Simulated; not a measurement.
# CoPS: one candidate structure, part 2 of 3

Aim: relax CoPS from this start, structure listed in a database for this formula (P2_13, No. 198), and see where it ends.

DFT PBEsol, scalar-relativistic, plane waves, PAW. Earlier steps stand in the parts before.

## 3. Coarse relaxation

File input.yaml:

```yaml
crystal:
  lattice:
    - [5.40164128, 0.0, 0.0]
    - [0.0, 5.40164128, 0.0]
    - [0.0, 0.0, 5.40164128]
  atoms:
    - { symbol: Co, position: [0.49753009, 0.50246991, 0.00246991] }
    - { symbol: Co, position: [0.50246991, 0.00246991, 0.49753009] }
    - { symbol: Co, position: [0.00246991, 0.49753009, 0.50246991] }
    - { symbol: Co, position: [0.99753009, 0.99753009, 0.99753009] }
    - { symbol: P, position: [0.88571282, 0.11428718, 0.61428718] }
    - { symbol: P, position: [0.11428718, 0.61428718, 0.88571282] }
    - { symbol: P, position: [0.61428718, 0.88571282, 0.11428718] }
    - { symbol: P, position: [0.38571282, 0.38571282, 0.38571282] }
    - { symbol: S, position: [0.11479531, 0.88520469, 0.38520469] }
    - { symbol: S, position: [0.88520469, 0.38520469, 0.11479531] }
    - { symbol: S, position: [0.38520469, 0.11479531, 0.88520469] }
    - { symbol: S, position: [0.61479531, 0.61479531, 0.61479531] }
basis:
  ecutwfc: 420
kpoints:
  mp_grid: { grid: [4, 4, 4] }
hamiltonian:
  xc: pbesol
scf:
  occupations: { method: gaussian, width: 0.1 }
  lower_state_search: "off"
output:
  forces: true
  stress: true
  eigenvalues: true
relax:
  adjacent_minimum: "off"
  f_tol: 0.04
  max_steps: 70
  cell: { stress_tol: 0.4 }
```

Command:

```console
$ dft run input.yaml --threads 1 --pin off --max-ram 2560MiB --backend cpu --events-out ev --progress --plain --runs-dir out
```

What it wrote:

```text
Warning: RAYON_NUM_THREADS=1 ignored (pool sized by the plan → 1); use --threads N
Engine: dft, aarch64-unknown-linux-gnu
Pseudopotentials: kind: paw
Pseudopotential: Co, paw, valence charge 17, recommended cutoff 420 eV (normal), Co.paw
Pseudopotential: P, paw, valence charge 5, recommended cutoff 420 eV (normal), P.paw
Pseudopotential: S, paw, valence charge 6, recommended cutoff 420 eV (normal), S.paw
Functional definition: PBEsol
  exchange = pbesol_x
  correlation = pbesol_c
Crystal: 12 atoms, lattice volume = 157.608 Å³
Basis set: ecut = 420 eV, 3071 PW (Γ), exchange–correlation on 80×80×80 points (8 copies of the dense FFT grid, shifted against one another)
Bands: 68, of which v1, the nominal top of the filled ones, is band 56 counted from 1 (55 counted from 0)
Symmetry: 12 space group operations
Space group: P213 (ITA 198), of the structure as read, at distance tolerance 5.4e-5 Å
k-points: 11 of 64 (time reversal used)
Non-local potential: Co, projectors of the file, l = 0: 3, l = 1: 2, l = 2: 3, l = 3: 1
Non-local potential: P, projectors of the file, l = 0: 2, l = 1: 2, l = 2: 2
Non-local potential: S, projectors of the file, l = 0: 2, l = 1: 2, l = 2: 2
PAW form: soft (Blöchl's): semilocal exchange-correlation on the pseudo side does not see the compensation charge
PAW frozen core: Co, regenerated for the run's functional, and the local potential with it (the file was generated under x = pbe(κ = 0.804, μ = 0.2195149727645171), c = pbe(β = 0.06672455060314922))
PAW frozen core: P, regenerated for the run's functional, and the local potential with it (the file was generated under x = pbe(κ = 0.804, μ = 0.2195149727645171), c = pbe(β = 0.06672455060314922))
PAW frozen core: S, regenerated for the run's functional, and the local potential with it (the file was generated under x = pbe(κ = 0.804, μ = 0.2195149727645171), c = pbe(β = 0.06672455060314922))
PAW one-centre angular grid: Co, 590 points (default); XC on 64 Gauss nodes
PAW one-centre angular grid: P, 110 points (default); XC on 64 Gauss nodes
PAW one-centre angular grid: S, 110 points (default); XC on 64 Gauss nodes
Initial density: superposition of atomic densities (neutral atoms: chi_scale 0, normalization atom), corrected by the library's trained network
Initial wavefunctions: pseudopotential atomic-orbital guess
Functional: x = pbesol(κ = 0.804, μ = 0.12345679012345678), c = pbesol(β = 0.046)
SCF iter   1: F=—  HF=-26880.194660 eV  |F-HF|=—  |Δ(HF+E_count)|=         —  Δρ=1.44e-2  dr2=1.89e-1  ethr=1.77e-3  ⟨swp⟩=8.4  Hψ=3234  notcnv=0  defer=1
preconditioner: auto → Resta (q_TF=auto, 2.577 Å⁻¹)  ε∞=13.3  [insulator: Δε(μ)=1.393 eV  Ē_g=7.541 eV  σ=0.100 eV  W_gap=1.00  n_scr=32 (ndim 8)  ℏωp=26.5 eV  f_vac=0.000  D(μ)=0.00/eV (n_scr^D=0)  ε∞_Penn≈13.3]
SCF iter   2: F=—  HF=-26880.161758 eV  |F-HF|=—  |Δ(HF+E_count)|=   3.29e-2  Δρ=4.97e-3  dr2=2.68e-2  ethr=1.69e-4  ⟨swp⟩=2.1  Hψ=1072  notcnv=0  defer=41
SCF iter   3: F=—  HF=-26880.157414 eV  |F-HF|=—  |Δ(HF+E_count)|=   4.34e-3  Δρ=1.06e-3  dr2=1.55e-3  ethr=2.39e-5  ⟨swp⟩=2.7  Hψ=1228  notcnv=0  defer=41
SCF iter   4: F=—  HF=-26880.157086 eV  |F-HF|=—  |Δ(HF+E_count)|=   3.28e-4  Δρ=2.64e-4  dr2=1.57e-4  ethr=1.38e-6  ⟨swp⟩=2.1  Hψ=1025  notcnv=0  defer=41
SCF iter   5: F=—  HF=-26880.157056 eV  |F-HF|=—  |Δ(HF+E_count)|=   2.97e-5  Δρ=2.12e-4  dr2=4.66e-5  ethr=1.40e-7  ⟨swp⟩=2.0  Hψ=1130  notcnv=0  defer=41
SCF iter   6: F=—  HF=-26880.156977 eV  |F-HF|=—  |Δ(HF+E_count)|=   7.90e-5  Δρ=1.88e-5  dr2=4.03e-7  ethr=4.16e-8  ⟨swp⟩=2.0  Hψ=864  notcnv=0  defer=41
SCF iter   7: F=—  HF=-26880.156977 eV  |F-HF|=—  |Δ(HF+E_count)|=   2.16e-7  Δρ=2.76e-5  dr2=7.76e-7  ethr=8.93e-11  ⟨swp⟩=9.7  Hψ=3561  notcnv=0
SCF iter   8: F=-26880.156977 eV  HF=-26880.156977 eV  |F-HF|=2.23e-8  |Δ(HF+E_count)|=   8.17e-8  Δρ=3.90e-6  dr2=1.53e-8  ethr=8.93e-11  ⟨swp⟩=3.0  Hψ=2729  notcnv=0
SCF 1 converged in 8 iterations: F = -26880.156977 eV  dr2 = 1.53e-8
relax step   1: F+E_penalty+E_count = -26880.15697729 eV  Δ(F+E_penalty+E_count) = +0.000e0 eV  max|allowed force component| = 2.461e-1 eV/Å  Δτ_max = 0.0000 Å  P = -4.958 GPa  Ω = 157.608 Å³  (8 SCF iters, dr2 threshold 1.00e-7 eV, accepted)
Crystal: 12 atoms, lattice volume = 154.345 Å³
Basis set: ecut = 420 eV, 2969 PW (Γ), exchange–correlation on 80×80×80 points (8 copies of the dense FFT grid, shifted against one another)
Initial density: handed on by an earlier stage of this run
Initial wavefunctions: those handed on with the density
iter 1 solved again at ethr=9.44e-6 eV; its pass at ethr=3.10e-3 eV (dr2=1.06e-2 eV) is discarded
SCF iter   1: F=—  HF=-26880.260828 eV  |F-HF|=—  |Δ(HF+E_count)|=         —  Δρ=2.57e-3  dr2=9.98e-3  ethr=9.44e-6  ⟨swp⟩=1.4  Hψ=3333  notcnv=0
preconditioner: auto → Resta (q_TF=auto, 2.586 Å⁻¹)  ε∞=13.2  [insulator: Δε(μ)=1.400 eV  Ē_g=7.649 eV  σ=0.100 eV  W_gap=1.00  n_scr=32 (ndim 8)  ℏωp=26.7 eV  f_vac=0.000  D(μ)=0.00/eV (n_scr^D=0)  ε∞_Penn≈13.2]
SCF iter   2: F=—  HF=-26880.259263 eV  |F-HF|=—  |Δ(HF+E_count)|=   1.56e-3  Δρ=1.60e-3  dr2=4.85e-3  ethr=8.91e-6  ⟨swp⟩=1.0  Hψ=748  notcnv=0
SCF iter   3: F=—  HF=-26880.258160 eV  |F-HF|=—  |Δ(HF+E_count)|=   1.10e-3  Δρ=2.59e-4  dr2=4.64e-5  ethr=4.33e-6  ⟨swp⟩=2.1  Hψ=1190  notcnv=0
SCF iter   4: F=—  HF=-26880.258086 eV  |F-HF|=—  |Δ(HF+E_count)|=   7.36e-5  Δρ=7.32e-5  dr2=6.80e-6  ethr=4.14e-8  ⟨swp⟩=2.0  Hψ=1364  notcnv=0
SCF iter   5: F=—  HF=-26880.258089 eV  |F-HF|=—  |Δ(HF+E_count)|=   2.61e-6  Δρ=7.57e-5  dr2=5.87e-6  ethr=6.07e-9  ⟨swp⟩=2.0  Hψ=1364  notcnv=0
SCF iter   6: F=-26880.258088 eV  HF=-26880.258088 eV  |F-HF|=1.25e-7  |Δ(HF+E_count)|=   4.30e-7  Δρ=1.17e-5  dr2=8.08e-8  ethr=1.07e-9  ⟨swp⟩=3.9  Hψ=2758  notcnv=0
SCF 2 converged in 6 iterations: F = -26880.258088 eV  dr2 = 8.08e-8
relax step   2: F+E_penalty+E_count = -26880.25808807 eV  Δ(F+E_penalty+E_count) = -1.011e-1 eV  max|allowed force component| = 1.216e-1 eV/Å  Δτ_max = 0.0148 Å  P = -1.878 GPa  Ω = 154.345 Å³  energy of the carried Pulay correction = +1.571e-3 eV  (6 SCF iters, dr2 threshold 1.20e-6 eV, accepted)
Crystal: 12 atoms, lattice volume = 152.191 Å³
Basis set: ecut = 420 eV, 2945 PW (Γ), exchange–correlation on 80×80×80 points (8 copies of the dense FFT grid, shifted against one another)
iter 1 solved again at ethr=6.43e-6 eV; its pass at ethr=3.10e-3 eV (dr2=7.20e-3 eV) is discarded
SCF iter   1: F=—  HF=-26880.282989 eV  |F-HF|=—  |Δ(HF+E_count)|=         —  Δρ=2.98e-3  dr2=8.27e-3  ethr=6.43e-6  ⟨swp⟩=2.0  Hψ=3408  notcnv=0
preconditioner: auto → Resta (q_TF=auto, 2.592 Å⁻¹)  ε∞=13.2  [insulator: Δε(μ)=1.434 eV  Ē_g=7.720 eV  σ=0.100 eV  W_gap=1.00  n_scr=32 (ndim 8)  ℏωp=26.9 eV  f_vac=0.000  D(μ)=0.00/eV (n_scr^D=0)  ε∞_Penn≈13.2]
SCF iter   2: F=—  HF=-26880.281844 eV  |F-HF|=—  |Δ(HF+E_count)|=   1.15e-3  Δρ=1.68e-3  dr2=3.61e-3  ethr=6.43e-6  ⟨swp⟩=1.0  Hψ=748  notcnv=0
SCF iter   3: F=—  HF=-26880.281075 eV  |F-HF|=—  |Δ(HF+E_count)|=   7.69e-4  Δρ=1.93e-4  dr2=3.57e-5  ethr=3.22e-6  ⟨swp⟩=2.0  Hψ=1181  notcnv=0
SCF iter   4: F=—  HF=-26880.281092 eV  |F-HF|=—  |Δ(HF+E_count)|=   1.68e-5  Δρ=5.38e-5  dr2=3.46e-6  ethr=3.19e-8  ⟨swp⟩=2.0  Hψ=1337  notcnv=0
SCF iter   5: F=—  HF=-26880.281092 eV  |F-HF|=—  |Δ(HF+E_count)|=   5.86e-7  Δρ=4.47e-5  dr2=2.03e-6  ethr=3.09e-9  ⟨swp⟩=2.8  Hψ=1341  notcnv=0
SCF iter   6: F=-26880.281092 eV  HF=-26880.281092 eV  |F-HF|=8.56e-8  |Δ(HF+E_count)|=   1.59e-7  Δρ=1.34e-5  dr2=1.59e-7  ethr=1.07e-9  ⟨swp⟩=5.1  Hψ=2647  notcnv=0
SCF 3 converged in 6 iterations: F = -26880.281092 eV  dr2 = 1.59e-7
relax step   3: F+E_penalty+E_count = -26880.28109196 eV  Δ(F+E_penalty+E_count) = -2.300e-2 eV  max|allowed force component| = 1.896e-2 eV/Å  Δτ_max = 0.0153 Å  P = +0.296 GPa  Ω = 152.191 Å³  energy of the carried Pulay correction = +2.627e-3 eV  (6 SCF iters, dr2 threshold 1.20e-6 eV, accepted)
Basis set: ecut = 420 eV, 2945 PW (Γ), exchange–correlation on 72×72×72 points (8 copies of the dense FFT grid, shifted against one another)
Initial wavefunctions: pseudopotential atomic-orbital guess (no wavefunctions were taken with the density)
iter 1 solved again at ethr=2.89e-6 eV; its pass at ethr=3.10e-3 eV (dr2=3.24e-3 eV) is discarded
SCF iter   1: F=—  HF=-26880.279334 eV  |F-HF|=—  |Δ(HF+E_count)|=         —  Δρ=1.26e-4  dr2=4.49e-6  ethr=2.89e-6  ⟨swp⟩=2.9  Hψ=4796  notcnv=0
eigensolver tolerance schedule: the retry pair's looser diagonalisation over-reported the residual by 720.02 of it (diagonalisation noise at 2.05 of the residual, at the tolerance the schedule requests for it); recorded, not acted on — ethr = c·dr2/N_el stays at c = 1.0e-1
preconditioner: auto → Resta (q_TF=auto, 2.592 Å⁻¹)  ε∞=13.2  [insulator: Δε(μ)=1.432 eV  Ē_g=7.716 eV  σ=0.100 eV  W_gap=1.00  n_scr=32 (ndim 8)  ℏωp=26.9 eV  f_vac=0.000  D(μ)=0.00/eV (n_scr^D=0)  ε∞_Penn≈13.2]
SCF iter   2: F=—  HF=-26880.279030 eV  |F-HF|=—  |Δ(HF+E_count)|=   3.05e-4  Δρ=8.73e-5  dr2=3.94e-6  ethr=4.01e-9  ⟨swp⟩=2.4  Hψ=1317  notcnv=0
SCF iter   3: F=—  HF=-26880.279029 eV  |F-HF|=—  |Δ(HF+E_count)|=   8.14e-7  Δρ=2.35e-5  dr2=3.62e-7  ethr=3.52e-9  ⟨swp⟩=2.0  Hψ=792  notcnv=0
SCF iter   4: F=—  HF=-26880.279029 eV  |F-HF|=—  |Δ(HF+E_count)|=   4.75e-9  Δρ=2.36e-6  dr2=2.35e-9  ethr=3.23e-10  ⟨swp⟩=2.1  Hψ=956  notcnv=0
iter 5 did not close the SCF: its close was put off for the readings that it lacked (scf_convergence_deferred on its scf_iter line)
SCF iter   5: F=-26880.279029 eV  HF=-26880.279029 eV  |F-HF|=6.77e-10  |Δ(HF+E_count)|=   1.10e-8  Δρ=9.09e-7  dr2=1.28e-9  ethr=2.10e-12  ⟨swp⟩=2.0  Hψ=1364  notcnv=0
SCF iter   6: F=-26880.279029 eV  HF=-26880.279029 eV  |F-HF|=8.00e-11  |Δ(HF+E_count)|=  7.28e-12  Δρ=3.03e-7  dr2=9.68e-11  ethr=1.15e-12  ⟨swp⟩=2.0  Hψ=2002  notcnv=0
SCF 4 converged in 6 iterations: F = -26880.279029 eV  dr2 = 9.68e-11
relax step   4: F+E_penalty+E_count = -26880.27902877 eV  Δ(F+E_penalty+E_count) = +2.063e-3 eV  max|allowed force component| = 1.899e-2 eV/Å  Δτ_max = 0.0000 Å  P = +0.271 GPa  Ω = 152.191 Å³  stress off target by 2.71e-1 GPa  SCF on the basis re-selected at this cell (its energy is not comparable with the rows above)  (6 SCF iters)
basis re-selected at this cell: Δ(F+E_penalty+E_count) = +2.063e-3 eV, ΔP = -0.025 GPa vs the last step (what re-selecting the basis moved, of the pressure what is left beyond the Pulay correction that the steps carried, after the strain that the cell walked since its last selection, with what the two solves' SCF thresholds leave and, on support functions, any second-order correction that the steps lacked; it is no measure of the basis error at this ecutwfc). The dense FFT grid was sized anew with the basis: this SCF ran on 36×36×36 points, the steps before it on 40×40×40, so part of this shift can come from that change (see relax.cell in the input reference). This SCF's stress stands 2.71e-1 GPa from its target on what of the cell is left free (relax.cell.stress_tol is 4.00e-1 GPa) and its largest allowed force component is 1.90e-2 eV/Å (relax.f_tol is 4.00e-2 eV/Å): within both
SCF converged after 6 iterations
Free energy (F): -26880.279029 eV
Harris-Foulkes:  -26880.279029 eV  (|F-HF|=8.00e-11)
Internal energy: -26880.279029 eV  (E = F + TS)
E sigma→0 (E₀):  -26880.279029 eV
Fermi energy:    13.415436 eV
--- Per-component energies (eV) ---
  E_band       = -1062.576376
  E_kinetic    = 2561.041650
  E_local      = -15797.673318  (includes V_loc(G=0)·N_el)
  E_nonlocal   = 2059.687208
  E_hartree    = 6769.850046
  E_xc         = -1276.417186
  E_vxc        = -1433.222529  (∫ρ·V_xc dr)
  E_paw        = -10478.858847  (= ΣΔE_a)
  E_vpaw       = -1992.111172  (= ΣTr[D̂ρ^β])
  E_aug_tail   = 0.000219  (compensation charges beyond the density's cutoff)
  E_ewald      = -10719.094659
  E_core_change = 1.185858  (= ΣΔE_core)
  E_smearing   = -0.000000  (= −TS)
  E_closure    = 0.000000  (closes the sum)
  Σ components = -26880.279029   (vs F -26880.279029, Δ=0.00e0)
--- Forces (eV/Å), atoms counted from 1 ---
  atom   1  Co     0.01258318    -0.01258318    -0.01258318
  atom   2  Co    -0.01258318    -0.01258318     0.01258318
  atom   3  Co    -0.01258318     0.01258318    -0.01258318
  atom   4  Co     0.01258318     0.01258318     0.01258318
  atom   5  P      0.00381688    -0.00381688    -0.00381688
  atom   6  P     -0.00381688    -0.00381688     0.00381688
  atom   7  P     -0.00381688     0.00381688    -0.00381688
  atom   8  P      0.00381688     0.00381688     0.00381688
  atom   9  S      0.01898937    -0.01898937    -0.01898937
  atom  10  S     -0.01898937    -0.01898937     0.01898937
  atom  11  S     -0.01898937     0.01898937    -0.01898937
  atom  12  S      0.01898937     0.01898937     0.01898937
  max |Σ_I F_I| component: 7.63e-17 eV/Å
--- Stress (GPa, compression-positive) ---
        0.271035       0.000000       0.000000
        0.000000       0.271035      -0.000000
        0.000000      -0.000000       0.271035
  P = ⅓ Tr σ = 0.2710 GPa (2.710 kbar)
--- Band table (eV; the first three rows and the last of 11) ---
  k-point 0: bands = ["-81.3419", "-81.3419", "-81.3419", "-81.3419", "-44.8441", "-44.8441", "-44.8441", "-44.8432", "-44.8432", "-44.8427", "-44.8427", "-44.8427", "-44.6421", "-44.6420", "-44.6420", "-44.6420", "-3.1713", "-0.8459", "-0.8459", "-0.8459", "2.7518", "2.7518", "2.7518", "4.5304", "6.7877", "6.7877", "6.7877", "7.6960", "7.6960", "7.6960", "8.2742", "8.2742", "8.4674", "8.4674", "8.4674", "9.2909", "9.5836", "9.5836", "9.5836", "9.8954", "9.8954", "11.2986", "11.2986", "11.2986", "11.6691", "11.6691", "11.6691", "11.8117", "11.8117", "11.9592", "11.9592", "11.9592", "12.1196", "12.1196", "12.1196", "12.1943", "14.1878", "14.1878", "14.1878", "14.5328", "16.4276", "16.4276", "16.4276", "17.6201", "17.6201", "18.1957", "18.1957", "18.1957"]
  k-point 1: bands = ["-81.3420", "-81.3420", "-81.3419", "-81.3419", "-44.8440", "-44.8440", "-44.8440", "-44.8433", "-44.8431", "-44.8428", "-44.8428", "-44.8427", "-44.6421", "-44.6421", "-44.6420", "-44.6420", "-2.9278", "-1.4067", "-0.7754", "-0.6768", "2.4536", "2.8673", "3.3746", "3.9681", "6.2942", "6.4868", "6.6276", "7.2279", "7.5253", "7.7276", "8.4250", "8.4892", "8.6996", "8.7207", "8.8010", "9.2432", "9.6045", "9.6673", "10.0031", "10.2644", "10.6708", "10.7547", "10.7940", "11.5133", "11.6537", "11.7189", "11.8506", "11.8855", "11.9482", "11.9941", "12.0366", "12.0509", "12.1916", "12.1964", "12.4359", "12.5883", "14.1317", "14.2539", "14.4329", "14.9722", "15.9946", "16.2747", "16.4992", "16.7525", "17.2782", "17.7877", "17.8586", "18.1512"]
  k-point 2: bands = ["-81.3420", "-81.3420", "-81.3419", "-81.3419", "-44.8438", "-44.8438", "-44.8436", "-44.8436", "-44.8430", "-44.8430", "-44.8429", "-44.8429", "-44.6421", "-44.6421", "-44.6420", "-44.6420", "-2.2592", "-2.2592", "-0.6649", "-0.6649", "2.7430", "2.7430", "3.5605", "3.5605", "6.1053", "6.1053", "6.6639", "6.6639", "7.4875", "7.4875", "8.4934", "8.4934", "8.6416", "8.6416", "9.6856", "9.6856", "9.9163", "9.9163", "10.3024", "10.3024", "10.7085", "10.7085", "11.2656", "11.2656", "11.6529", "11.6529", "11.8560", "11.8560", "11.9206", "11.9206", "12.2177", "12.2177", "12.4467", "12.4467", "12.4827", "12.4827", "14.3762", "14.3762", "15.0424", "15.0424", "15.7167", "15.7167", "16.8038", "16.8038", "16.9019", "16.9019", "17.8162", "17.8162"]
  k-point 10: bands = ["-81.3420", "-81.3420", "-81.3420", "-81.3420", "-44.8441", "-44.8441", "-44.8441", "-44.8441", "-44.8426", "-44.8426", "-44.8426", "-44.8426", "-44.6421", "-44.6421", "-44.6421", "-44.6421", "-1.3091", "-1.3091", "-1.3091", "-1.3091", "2.1460", "2.1460", "2.1460", "2.1460", "7.1134", "7.1134", "7.1134", "7.1134", "8.6598", "8.6598", "8.6598", "8.6598", "8.7759", "8.7759", "8.7759", "8.7759", "11.2906", "11.2906", "11.2906", "11.2906", "11.4086", "11.4086", "11.4086", "11.4086", "11.5703", "11.5703", "11.5703", "11.5703", "11.8986", "11.8986", "11.8986", "11.8986", "12.0202", "12.0202", "12.0202", "12.0202", "14.3068", "14.3068", "14.3068", "14.3068", "15.5453", "15.5453", "15.5453", "15.5453", "17.0030", "17.0030", "17.0030", "17.0030"]
--- Relaxed structure (3 steps of the walk, 3 accepted, 1 SCFs on fresh bases) ---
  F+E_penalty+E_count = -26880.27902877 eV   max|allowed force component| = 1.899e-2 eV/Å   (the final SCF, on the basis selected at the relaxed cell)
  cell:  # Å, volume = 152.1910 Å³
    - [5.33903772286078, -1.6049416203226963e-33, 7.0617431294198645e-34]
    - [-1.4123486258839729e-33, 5.33903772286078, 2.8888949165808538e-34]
    - [6.419766481290786e-34, 2.8888949165808538e-34, 5.33903772286078]
  atoms:
    - { symbol: Co, position: [0.4989208925543239, 0.5010791074456761, 0.0010791074456760021] }
    - { symbol: Co, position: [0.5010791074456761, 0.0010791074456760026, 0.4989208925543239] }
    - { symbol: Co, position: [0.0010791074456760023, 0.4989208925543239, 0.5010791074456761] }
    - { symbol: Co, position: [0.998920892554324, 0.998920892554324, 0.998920892554324] }
    - { symbol: P, position: [0.8832020181426202, 0.11679798185738001, 0.6167979818573801] }
    - { symbol: P, position: [0.11679798185738001, 0.6167979818573801, 0.8832020181426202] }
    - { symbol: P, position: [0.6167979818573801, 0.8832020181426202, 0.11679798185738001] }
    - { symbol: P, position: [0.38320201814261995, 0.38320201814261995, 0.38320201814261995] }
    - { symbol: S, position: [0.11699641348287053, 0.8830035865171296, 0.38300358651712957] }
    - { symbol: S, position: [0.8830035865171296, 0.38300358651712957, 0.11699641348287053] }
    - { symbol: S, position: [0.38300358651712957, 0.11699641348287053, 0.8830035865171296] }
    - { symbol: S, position: [0.6169964134828705, 0.6169964134828705, 0.6169964134828705] }
```

It took 57 s on 1 thread of Arm Neoverse V1, shared host; peak memory 0.42 GiB.

The steps of the relaxation:

| step | E - E(step 1) (eV/cell) | largest force component (eV/Å) | pressure (GPa) | volume (Å³) |
| --- | --- | --- | --- | --- |
| 1 | 0.0000 | 0.2461 | -4.96 | 157.61 |
| 2 | -0.1011 | 0.1216 | -1.88 | 154.34 |
| 3 | -0.1241 | 0.0190 | 0.30 | 152.19 |
| 4 | -0.1221 | 0.0190 | 0.27 | 152.19 |

Step 1 is the start. Step 4 repeats the geometry before it on a plane-wave basis chosen anew for that cell, so its energy need not be comparable with the rows above.

|  | before | after | change |
| --- | --- | --- | --- |
| a (Å) | 5.402 | 5.339 | -1.2 % |
| b (Å) | 5.402 | 5.339 | -1.2 % |
| c (Å) | 5.402 | 5.339 | -1.2 % |
| volume (Å³/atom) | 13.13 | 12.68 | -3.4 % |
| shortest distance (Å) | 2.143 | 2.162 | +0.9 % |
| space group (0.01 Å) | P2_13 | P2_13 | same |

The run keeps the 12 symmetry operations of the start, so it could not have lowered the symmetry.

(Part 2 of 3 ends here.)
